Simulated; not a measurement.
# Zr3Si: pulling the crystal apart, part 3 of 3

Aim: for Zr3Si, open the crystal across a (1 0 0) plane.

DFT PBEsol, scalar-relativistic, plane waves, PAW. Earlier steps stand in the parts before.

### Step 11. d = 0.25 Å

Contents of input.yaml:

```yaml
crystal:
  lattice:
    - [3.0083331042, -5.2105857826, 0.0]
    - [0.0, 0.0, -4.9128345295]
    - [9.2415056636, 5.3355857826, 0.0]
  atoms:
    - { symbol: Zr, position: [1.0, 0.25, 0.6565445341] }
    - { symbol: Zr, position: [0.5, 0.25, 0.168258337] }
    - { symbol: Zr, position: [0.241557813, 0.25, 0.8924432258] }
    - { symbol: Zr, position: [0.741557813, 0.25, 0.4041570287] }
    - { symbol: Zr, position: [0.758442187, 0.25, 0.8924432258] }
    - { symbol: Zr, position: [0.258442187, 0.25, 0.4041570287] }
    - { symbol: Zr, position: [0.5, 0.75, 0.8083140573] }
    - { symbol: Zr, position: [0.0, 0.75, 0.3200278602] }
    - { symbol: Zr, position: [0.258442187, 0.75, 0.5724153656] }
    - { symbol: Zr, position: [0.758442187, 0.75, 0.0841291685] }
    - { symbol: Zr, position: [0.741557813, 0.75, 0.5724153656] }
    - { symbol: Zr, position: [0.241557813, 0.75, 0.0841291685] }
    - { symbol: Si, position: [0.0, 0.75, 0.8138103285] }
    - { symbol: Si, position: [0.5, 0.75, 0.3255241314] }
    - { symbol: Si, position: [0.5, 0.25, 0.6510482629] }
    - { symbol: Si, position: [0.0, 0.25, 0.1627620657] }
basis:
  ecutwfc: 420
kpoints:
  mp_grid: { grid: [7, 8, 4] }
hamiltonian:
  xc: pbesol
scf:
  occupations: { method: gaussian, width: 0.15 }
output:
  forces: true
  stress: true
  eigenvalues: true
  write_density: true
  write_potential: true
  elf: true
  volumetric_format: npy
```

Command:

```bash
dft run input.yaml --threads 2 --pin off --max-ram 5120MiB --backend cpu --events-out ev --progress --plain --runs-dir out
```

Log:

```text
[... 33 lines left out ...]
SCF 1 converged in 8 iterations: F = -52036.073555 eV  dr2 = 5.23e-9
SCF converged after 8 iterations
Free energy (F): -52036.073555 eV
Harris-Foulkes:  -52036.073555 eV  (|F-HF|=3.90e-9)
Internal energy: -52035.947134 eV  (E = F + TS)
E sigma→0 (E₀):  -52036.010344 eV
Entropy (-TS):   -0.126421 eV (-7.901 meV/atom)
Fermi energy:    14.271615 eV
--- Per-component energies (eV) ---
  E_band       = -965.900033
  E_kinetic    = 4181.000974
  E_local      = -7846.661493  (includes V_loc(G=0)·N_el)
  E_nonlocal   = 1088.758806
  E_hartree    = 2544.354270
  E_xc         = -2153.375112
  E_vxc        = -2484.096587  (∫ρ·V_xc dr)
  E_paw        = -36800.325247  (= ΣΔE_a)
  E_vpaw       = -993.611138  (= ΣTr[D̂ρ^β])
  E_aug_tail   = 0.000311  (compensation charges beyond the density's cutoff)
  E_ewald      = -13051.814530
  E_core_change = 2.114888  (= ΣΔE_core)
  E_smearing   = -0.126421  (= −TS)
  E_closure    = 0.000000  (closes the sum)
  Σ components = -52036.073555   (vs F -52036.073555, Δ=0.00e0)
--- Forces (eV/Å), atoms counted from 1 ---
  atom   1  Zr     0.04056979     0.02342298     0.00000000
  atom   2  Zr    -0.49318250    -0.28473905     0.00000000
  atom   3  Zr     0.65542610     0.19497062     0.00000000
  atom   4  Zr     0.03545098     0.00455630    -0.00000000
  atom   5  Zr     0.49656256     0.47013034    -0.00000000
  atom   6  Zr     0.02167136     0.02842330    -0.00000000
  atom   7  Zr     0.49318250     0.28473905     0.00000000
  atom   8  Zr    -0.04056979    -0.02342298     0.00000000
  atom   9  Zr    -0.03545098    -0.00455630    -0.00000000
  atom  10  Zr    -0.65542610    -0.19497062    -0.00000000
  atom  11  Zr    -0.02167136    -0.02842330    -0.00000000
  atom  12  Zr    -0.49656256    -0.47013034     0.00000000
  atom  13  Si     0.34749812     0.20062813     0.00000000
  atom  14  Si    -0.05758714    -0.03324795     0.00000000
  atom  15  Si     0.05758714     0.03324795     0.00000000
  atom  16  Si    -0.34749812    -0.20062813     0.00000000
  max |Σ_I F_I| component: 1.11e-16 eV/Å
--- Stress (GPa, compression-positive) ---
       -3.163322      -1.393188       0.000000
       -1.393188      -1.554607       0.000000
        0.000000       0.000000      -1.908658
  P = ⅓ Tr σ = -2.2089 GPa (-22.089 kbar)
--- Band table (eV; the first three rows and the last of 60) ---
  k-point 0: bands = ["-34.3168", "-34.2582", "-34.1808", "-34.1652", "-34.1277", "-34.1172", "-34.0936", "-34.0524", "-34.0209", "-33.9763", "-33.9638", "-33.9342", "-13.0037", "-12.8397", "-12.7971", "-12.7689", "-12.7249", "-12.7092", "-12.6287", "-12.6260", "-12.6165", "-12.5497", "-12.5398", "-12.5068", "-12.4949", "-12.4257", "-12.4174", "-12.3913", "-12.3755", "-12.3027", "-12.1456", "-12.1398", "-12.1363", "-12.1075", "-12.0934", "-12.0494", "-11.9673", "-11.9355", "-11.9327", "-11.9038", "-11.8085", "-11.7987", "-11.7550", "-11.7412", "-11.7076", "-11.7041", "-11.6591", "-11.6263", "5.2605", "6.0505", "6.4331", "6.4885", "9.5482", "10.4451", "10.5022", "10.7632", "11.1151", "11.1182", "11.2919", "11.3113", "11.4612", "11.5941", "11.6304", "11.7568", "11.8459", "12.1043", "12.1402", "12.2435", "12.3338", "12.7294", "12.7380", "12.7841", "12.8510", "13.1164", "13.1780", "13.6639", "13.6867", "14.0522", "14.0909", "14.3433", "14.5731", "14.5880", "14.6753", "14.9154", "14.9675", "14.9890", "15.0868", "15.1152", "15.4235", "15.5835", "15.6506", "15.8999", "16.2337", "16.3794", "16.4301", "16.5355"]
  k-point 1: bands = ["-34.3148", "-34.2630", "-34.1777", "-34.1652", "-34.1255", "-34.1172", "-34.0957", "-34.0532", "-34.0209", "-33.9760", "-33.9637", "-33.9342", "-12.9770", "-12.8332", "-12.8288", "-12.7527", "-12.7526", "-12.6964", "-12.6397", "-12.6125", "-12.6032", "-12.5597", "-12.5485", "-12.5271", "-12.4700", "-12.4311", "-12.4168", "-12.4097", "-12.3920", "-12.3274", "-12.1964", "-12.1402", "-12.1397", "-12.0448", "-12.0411", "-12.0160", "-11.9706", "-11.9230", "-11.9039", "-11.9003", "-11.8081", "-11.8030", "-11.7672", "-11.7504", "-11.7436", "-11.7174", "-11.6604", "-11.6258", "5.3391", "5.8745", "6.4546", "6.5430", "9.7165", "10.5004", "10.5683", "10.7973", "10.9208", "10.9348", "11.1088", "11.2920", "11.4577", "11.5976", "11.7786", "11.8822", "11.9489", "12.0690", "12.0914", "12.2639", "12.3785", "12.7080", "12.7590", "12.8215", "12.8591", "13.0102", "13.2995", "13.4153", "13.8550", "13.8719", "13.9321", "14.1336", "14.6607", "14.6798", "14.7749", "14.8403", "14.9550", "15.0016", "15.0767", "15.1633", "15.3966", "15.4137", "15.5099", "15.9436", "16.3348", "16.5571", "16.6699", "16.9167"]
  k-point 2: bands = ["-34.3124", "-34.2678", "-34.1748", "-34.1652", "-34.1227", "-34.1172", "-34.0985", "-34.0540", "-34.0209", "-33.9757", "-33.9637", "-33.9342", "-12.9114", "-12.9052", "-12.8042", "-12.7895", "-12.7347", "-12.6836", "-12.6552", "-12.6044", "-12.5844", "-12.5744", "-12.5701", "-12.5268", "-12.4429", "-12.4373", "-12.4161", "-12.4082", "-12.3963", "-12.3928", "-12.2093", "-12.1428", "-12.1395", "-12.0382", "-11.9893", "-11.9643", "-11.9545", "-11.9039", "-11.8875", "-11.8860", "-11.8203", "-11.7998", "-11.7875", "-11.7801", "-11.7568", "-11.7463", "-11.6616", "-11.6254", "5.5063", "5.6349", "6.4884", "6.5596", "10.1452", "10.2216", "10.6048", "10.7151", "10.7619", "10.8410", "11.2143", "11.3240", "11.5844", "11.6396", "11.7134", "11.7473", "11.8124", "11.9297", "12.3565", "12.4550", "12.5587", "12.6804", "12.6975", "12.7691", "12.8379", "12.9127", "13.4160", "13.4471", "13.5337", "13.7193", "13.9007", "14.0339", "14.7152", "14.8318", "14.8511", "14.9388", "14.9774", "14.9840", "15.0141", "15.0668", "15.2477", "15.4002", "15.5984", "15.6114", "16.5316", "16.7538", "16.9428", "16.9785"]
  k-point 59: bands = ["-34.2304", "-34.2304", "-34.1761", "-34.1761", "-34.1489", "-34.1489", "-34.0396", "-34.0396", "-34.0215", "-34.0215", "-33.9894", "-33.9894", "-12.8100", "-12.8100", "-12.8022", "-12.8022", "-12.6330", "-12.6330", "-12.5868", "-12.5868", "-12.5324", "-12.5324", "-12.5069", "-12.5069", "-12.4053", "-12.4053", "-12.3793", "-12.3793", "-12.3592", "-12.3592", "-12.2793", "-12.2793", "-12.1377", "-12.1377", "-12.0985", "-12.0985", "-11.9389", "-11.9389", "-11.9007", "-11.9007", "-11.8690", "-11.8690", "-11.8140", "-11.8140", "-11.7555", "-11.7555", "-11.7178", "-11.7178", "6.5256", "6.5256", "6.6240", "6.6240", "9.9077", "9.9077", "9.9270", "9.9270", "11.3754", "11.3754", "11.4235", "11.4235", "11.5083", "11.5083", "11.5747", "11.5747", "12.0570", "12.0570", "12.1182", "12.1182", "13.4278", "13.4278", "13.4930", "13.4930", "13.5502", "13.5502", "13.6162", "13.6162", "13.9326", "13.9326", "13.9600", "13.9600", "14.4031", "14.4031", "14.5541", "14.5541", "14.8782", "14.8782", "14.9734", "14.9734", "15.4192", "15.4192", "15.6510", "15.6510", "15.9113", "15.9113", "16.0850", "16.0850"]
```

It took 83 s on 2 threads of Intel Xeon Platinum 8259CL at 2.50GHz (Skylake/Cascade Lake), shared host; peak memory 1.5 GiB.

Density in a lattice plane of the grid's cell (edges 6.02 and 10.67 Å, at 0.250 of the third edge), which holds Zr and Si.

Ten even steps from ' ' (0.06 e/Å³) to '@' (3.99 e/Å³):
```
    ::****::      ::****::  
  ..##%%@@++      ++@@%%##..
  ..==@@%%--      --%%@@==..
      ....          ....    
....                      ..
@@**..                  ..**
##@@::                  ::@@
##==..                  ..==
                            
      ....          ....    
    --%%%%==      ==%%%%--  
    ++@@%%##..  ..##%%@@++  
    ::**##--      --##**::  
                            
            ..::..          
          ..%%@@%%..        
          ::@@@@@@::        
            --++--          
                            
                            
```
Columns run along the first of these edges and rows up along the second, over one cell in 14 and 20 even steps from the bottom left corner. Atoms in the plane (fractional): Zr at (1.00, 0.66), Zr at (0.50, 0.17), Zr at (0.24, 0.89), Zr at (0.74, 0.40), Zr at (0.76, 0.89), Zr at (0.26, 0.40), Si at (0.50, 0.65), Si at (1.00, 0.16).

ELF in the same plane.

Ten even steps from ' ' (0.07) to '@' (0.81):
```
....##@@@@++  ..  ++@@@@##..
::--@@::++@@::::::@@++::@@--
++--%%@@@@##::==::##@@@@%%--
**==::==::  --**--  ::==::==
==--....::++%%@@%%++::....--
%%@@==..**%%**==**%%**..==@@
  %%**  **%%--++--%%**  **%%
@@@@--::##@@**==**@@##::--@@
....::====++##%%##++====::..
::....--::  ..--..  ::--....
::..##@@@@%%::..::%%@@@@##..
::::@@==::@@==::==@@::==@@::
==::++@@@@##--++--##@@@@++::
##==  ..::::--==--::::..  ==
%%%%**--....==**==....--**%%
--++%%**..++@@**@@++..**%%++
==--%%**  **%%--%%**  **%%--
++##@@##--::##@@##::--##@@##
####++====::..  ..::====++##
--..  ......::::::......  ..
```
Columns run along the first of these edges and rows up along the second, over one cell in 14 and 20 even steps from the bottom left corner. Atoms in the plane (fractional): Zr at (1.00, 0.66), Zr at (0.50, 0.17), Zr at (0.24, 0.89), Zr at (0.74, 0.40), Zr at (0.76, 0.89), Zr at (0.26, 0.40), Si at (0.50, 0.65), Si at (1.00, 0.16).

Both are smooth fields of the valence electrons: close to the nuclei they are not physical.

The highest ELF values outside the cores: 0.77 beside Si, off the lines to its neighbours, 0.9 Å from Si; 0.75 in the shell around Si, 1.0 Å from Si; 0.70 between the atoms, 2.1 Å from Zr.

### Step 12. At d = 1.50 Å

Contents of input.yaml:

```yaml
crystal:
  lattice:
    - [3.0083331042, -5.2105857826, 0.0]
    - [0.0, 0.0, -4.9128345295]
    - [10.3240374184, 5.9605857826, 0.0]
  atoms:
    - { symbol: Zr, position: [1.0, 0.25, 0.587702251] }
    - { symbol: Zr, position: [0.5, 0.25, 0.1506155306] }
    - { symbol: Zr, position: [0.241557813, 0.25, 0.7988656755] }
    - { symbol: Zr, position: [0.741557813, 0.25, 0.3617789551] }
    - { symbol: Zr, position: [0.758442187, 0.25, 0.7988656755] }
    - { symbol: Zr, position: [0.258442187, 0.25, 0.3617789551] }
    - { symbol: Zr, position: [0.5, 0.75, 0.7235579101] }
    - { symbol: Zr, position: [0.0, 0.75, 0.2864711898] }
    - { symbol: Zr, position: [0.258442187, 0.75, 0.5123944857] }
    - { symbol: Zr, position: [0.758442187, 0.75, 0.0753077653] }
    - { symbol: Zr, position: [0.741557813, 0.75, 0.5123944857] }
    - { symbol: Zr, position: [0.241557813, 0.75, 0.0753077653] }
    - { symbol: Si, position: [0.0, 0.75, 0.7284778673] }
    - { symbol: Si, position: [0.5, 0.75, 0.2913911469] }
    - { symbol: Si, position: [0.5, 0.25, 0.5827822939] }
    - { symbol: Si, position: [0.0, 0.25, 0.1456955735] }
basis:
  ecutwfc: 420
kpoints:
  mp_grid: { grid: [7, 8, 4] }
hamiltonian:
  xc: pbesol
scf:
  occupations: { method: gaussian, width: 0.15 }
output:
  forces: true
  stress: true
  eigenvalues: true
```

Command:

```bash
dft run input.yaml --threads 2 --pin off --max-ram 5120MiB --backend cpu --events-out ev --progress --plain --runs-dir out
```

Log, shortened:

```text
[...]
SCF converged after 7 iterations
Free energy (F): -52031.989205 eV
[...]
E sigma→0 (E₀):  -52031.909755 eV
Entropy (-TS):   -0.158898 eV (-9.931 meV/atom)
Fermi energy:    12.472946 eV
[...]
--- Forces (eV/Å), atoms counted from 1 ---
  atom   1  Zr    -0.02347059    -0.01355075     0.00000000
  atom   2  Zr    -0.36163280    -0.20878879     0.00000000
  atom   3  Zr     0.80642844    -0.03874013     0.00000000
[...]
  atom   5  Zr     0.36966428     0.71775758    -0.00000000
  atom   6  Zr     0.01583366     0.06688911     0.00000000
  atom   7  Zr     0.36163280     0.20878879    -0.00000000
  atom   8  Zr     0.02347059     0.01355075    -0.00000000
[...]
--- Stress (GPa, compression-positive) ---
       -4.891288      -1.171879      -0.000000
       -1.171879      -3.538119       0.000000
       -0.000000       0.000000      -5.037638
  P = ⅓ Tr σ = -4.4890 GPa (-44.890 kbar)
--- Band table (eV; the first three rows and the last of 60) ---
[...]
```

Wall time 55 s (2 threads of Intel Xeon Platinum 8259CL at 2.50GHz (Skylake/Cascade Lake), shared host); peak memory 1.7 GiB.

### Step 13. Changing settings: occupations.method tetrahedron_uncorrected, lower_state_search off, mixing.algorithm broyden, mixing.beta 0.1, width left out

Edit input.yaml of step 12 so:

```diff
@@ -29,6 +29,8 @@
 scf:
-  occupations: { method: gaussian, width: 0.15 }
+  occupations: { method: tetrahedron_uncorrected }
+  lower_state_search: "off"
+  mixing: { algorithm: broyden, beta: 0.1 }
 output:
   forces: true
+  eigenvalues: true
   stress: true
-  eigenvalues: true
```

Command:

```bash
dft run input.yaml --threads 2 --pin off --max-ram 5120MiB --backend cpu --events-out ev --progress --plain --runs-dir out
```

Log, shortened:

```text
Warning: RAYON_NUM_THREADS=2 ignored (pool sized by the plan → 2); use --threads N
band count auto-derived: 97 (N_el = 160.0; filled up to band 80; 96 by the electrons, moments and atoms)
[...]
[... 4 set-up lines as earlier in the session ...]
[...]
  atom   5  Zr     0.38291574     0.72522219    -0.00000000
  atom   6  Zr    -0.00940345     0.06753435     0.00000000
  atom   7  Zr     0.32847135     0.18964302    -0.00000000
  atom   8  Zr    -0.00242244    -0.00139860    -0.00000000
[...]
--- Stress (GPa, compression-positive) ---
       -4.880510      -1.201410      -0.000000
       -1.201410      -3.493242       0.000000
       -0.000000       0.000000      -5.042693
  P = ⅓ Tr σ = -4.4721 GPa (-44.721 kbar)
--- Band table (eV; the first three rows and the last of 60) ---
[...]
```

Wall time 82 s (2 threads of Intel Xeon Platinum 8259CL at 2.50GHz (Skylake/Cascade Lake), shared host); peak memory 1.7 GiB.

```csv
run,ending,energy change,pressure (GPa),gap (eV),force (eV/Å),cycles,time
step 12,converged,0,-4.5,0.00,0.81,7,55 s
variant,converged,+1.5 meV/atom (σ→0),-4.5,0.00,0.82,14,82 s
```

Changing the smearing, search for lower states and mixing moves the energy by +1.5 meV/atom (σ→0 values). Cost: 14 SCF cycles against 7, 82 s against 55 s.

### Step 14. The scan collected

All points in order; energies are free energies above the reference cell:

```csv
d (Å),energy (J/m²),traction (GPa)
-0.30,0.40,-29.7
0.00,0.00,0.0
0.25,0.18,13.3
0.50,0.61,19.5
1.00,1.61,18.7
1.50,2.40,12.9
2.00,2.94,9.0
3.00,3.58,4.3
6.00,4.01,0.1
```

### Step 15. Outcome

What follows sums up all 3 parts.

| quantity | value |
| --- | --- |
| energy at d = 6.00 Å | 4.01 J/m² |
| largest traction sampled | 19.5 GPa at d = 0.50 Å |
| step 6, run with dispersion d3bjatm (against step 5) | -433.0 meV/atom; the pressure goes from -3.7 to -6.3 GPa; the largest force goes from 0.35 to 0.31 eV/Å |
| step 13, run with occupations.method tetrahedron_uncorrected, lower_state_search off, mixing.algorithm broyden, mixing.beta 0.1, width left out (against step 12) | +1.5 meV/atom |

In words: The energy levels off at 4.01 J/m², the work to make two unrelaxed faces. The traction peaks at 19.5 GPa near 0.50 Å, an estimate of the ideal strength of rigid blocks on this coarse sampling. The cell holds empty space of several Å, a single layer or slab in vacuum, so volume, pressure and the long edge depend on that space.
